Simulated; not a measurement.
# Cl in [Ne] 3s2 3p5: an all-electron calculation

Wanted: eigenvalues, radial structure and energy terms of neutral chlorine.

Method: scalar-relativistic Kohn-Sham, r2SCAN, spin-unpolarised, spherical densities, finite nucleus. Code: a radial shooting solver on a logarithmic mesh, Libxc functionals.

### 1 The atom as given

- element: chlorine (Z = 17)
- charge: 0
- electrons: 17
- configuration: [Ne] 3s2 3p5
- nuclear rms radius: 3.3654 fm

The outer shells:

Cl
```
[Ne] core
3s [↑↓]
3p [↑↓][↑↓][↑ ]
```

### 2 The calculation

Input:

```text
Z 17
configuration [Ne] 3s2 3p5 4s0 3d0
relativity scalar-relativistic
functional r2scan,r2scan
spin unpolarised
nucleus finite rms 3.3654 fm
c 137.035999084
```

Launch:

```console
$ python run_ks.py task.json out
```

This one command runs every case of the session in turn.

**Question.** What will this run give?

As calculated:

```
                        quantity                value
                    total energy   -461.58495 hartree
exchange-correlation share of it               6.12 %
                            −T/E               1.0045
          highest occupied level        3p, -8.917 eV
    most extended occupied level  3p, <r> = 1.84 bohr
 radius at density 0.001 e/bohr³            3.89 bohr
    maxima of the radial density                    3
         ionisation energy, NIST     12.968 (exp.) eV
```

**Reading.** 3 principal shells are occupied and 3 maxima appear in the radial density. −T/E is 1.005: with relativity the kinetic term as defined here no longer equals −E. Minus the highest eigenvalue, 8.917 eV, is 69 % of the tabulated ionisation energy (12.968 eV); the potential of a semilocal functional falls off too fast, so its top eigenvalue is too shallow. Spin polarisation and multiplet splitting are left out.

**Sources of the measured values.**

NIST reports: ionisation energy of Cl 12.9676 eV.

Cost: the run behind this took 0.09 s of wall time on one thread (processor not recorded).
